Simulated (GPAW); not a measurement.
Crystal: SbAs.

```
Sb As
1.0
     2.03271    1.17359    3.71659
    -2.03271    1.17359    3.71659
     0.00000   -2.34718    3.71659
Sb As
1 1
Direct
  0.77090 0.77090 0.77090
  0.22910 0.22910 0.22910
```

The cell is a database's computed one.

- Program: GPAW 26.7.0
- Task: relaxation of cell and atoms
- Functional: PBE
- Potentials or basis: GPAW PAW data sets (gpaw-data 1.2.1)
- Cutoff: 600 eV
- Basis: pw
- k mesh: 8 × 8 × 8
- Occupations: fermi-dirac, width 0.05 eV
- Spin: no spin polarisation

At the start: pressure 1.0 GPa; volume 26.60 Å³/atom.

Where does the relaxation end?

Over 10 steps the energy falls by 2.3 meV/atom and the volume is 26.70 Å³/atom (+0.4 %); space group R3m (No. 160, to 0.05 Å).

Step by step:
```tsv
step	energy change (eV)	largest force (eV/Å)	pressure (GPa)	volume (Å³)
1	0.0000	0.1611	0.98	53.20
2	-0.0017	0.1120	0.67	53.38
3	-0.0036	0.0005	-0.05	53.82
4	-0.0036	0.0033	-0.08	53.84
5	-0.0042	0.0118	-0.25	53.86
6	-0.0044	0.0009	-0.24	53.77
7	-0.0045	0.0194	-0.13	53.64
8	-0.0045	0.0256	-0.06	53.56
9	-0.0046	0.0255	0.01	53.47
10	-0.0046	0.0165	0.05	53.39
```

Final structure:
```
Sb As
1.0
     2.05022    1.18370    3.66678
    -2.05022    1.18370    3.66678
     0.00000   -2.36740    3.66678
Sb As
1 1
Direct
  0.76970 0.76970 0.76970
  0.23030 0.23030 0.23030
```

Caveat: the real-space grid changes only in steps as the cell moves.

Time and hardware: the PBE cell relaxation behind this (2 atoms in its input) needed 4.4 min on one thread of Arm Neoverse V2. The host was shared, so the time is rough.
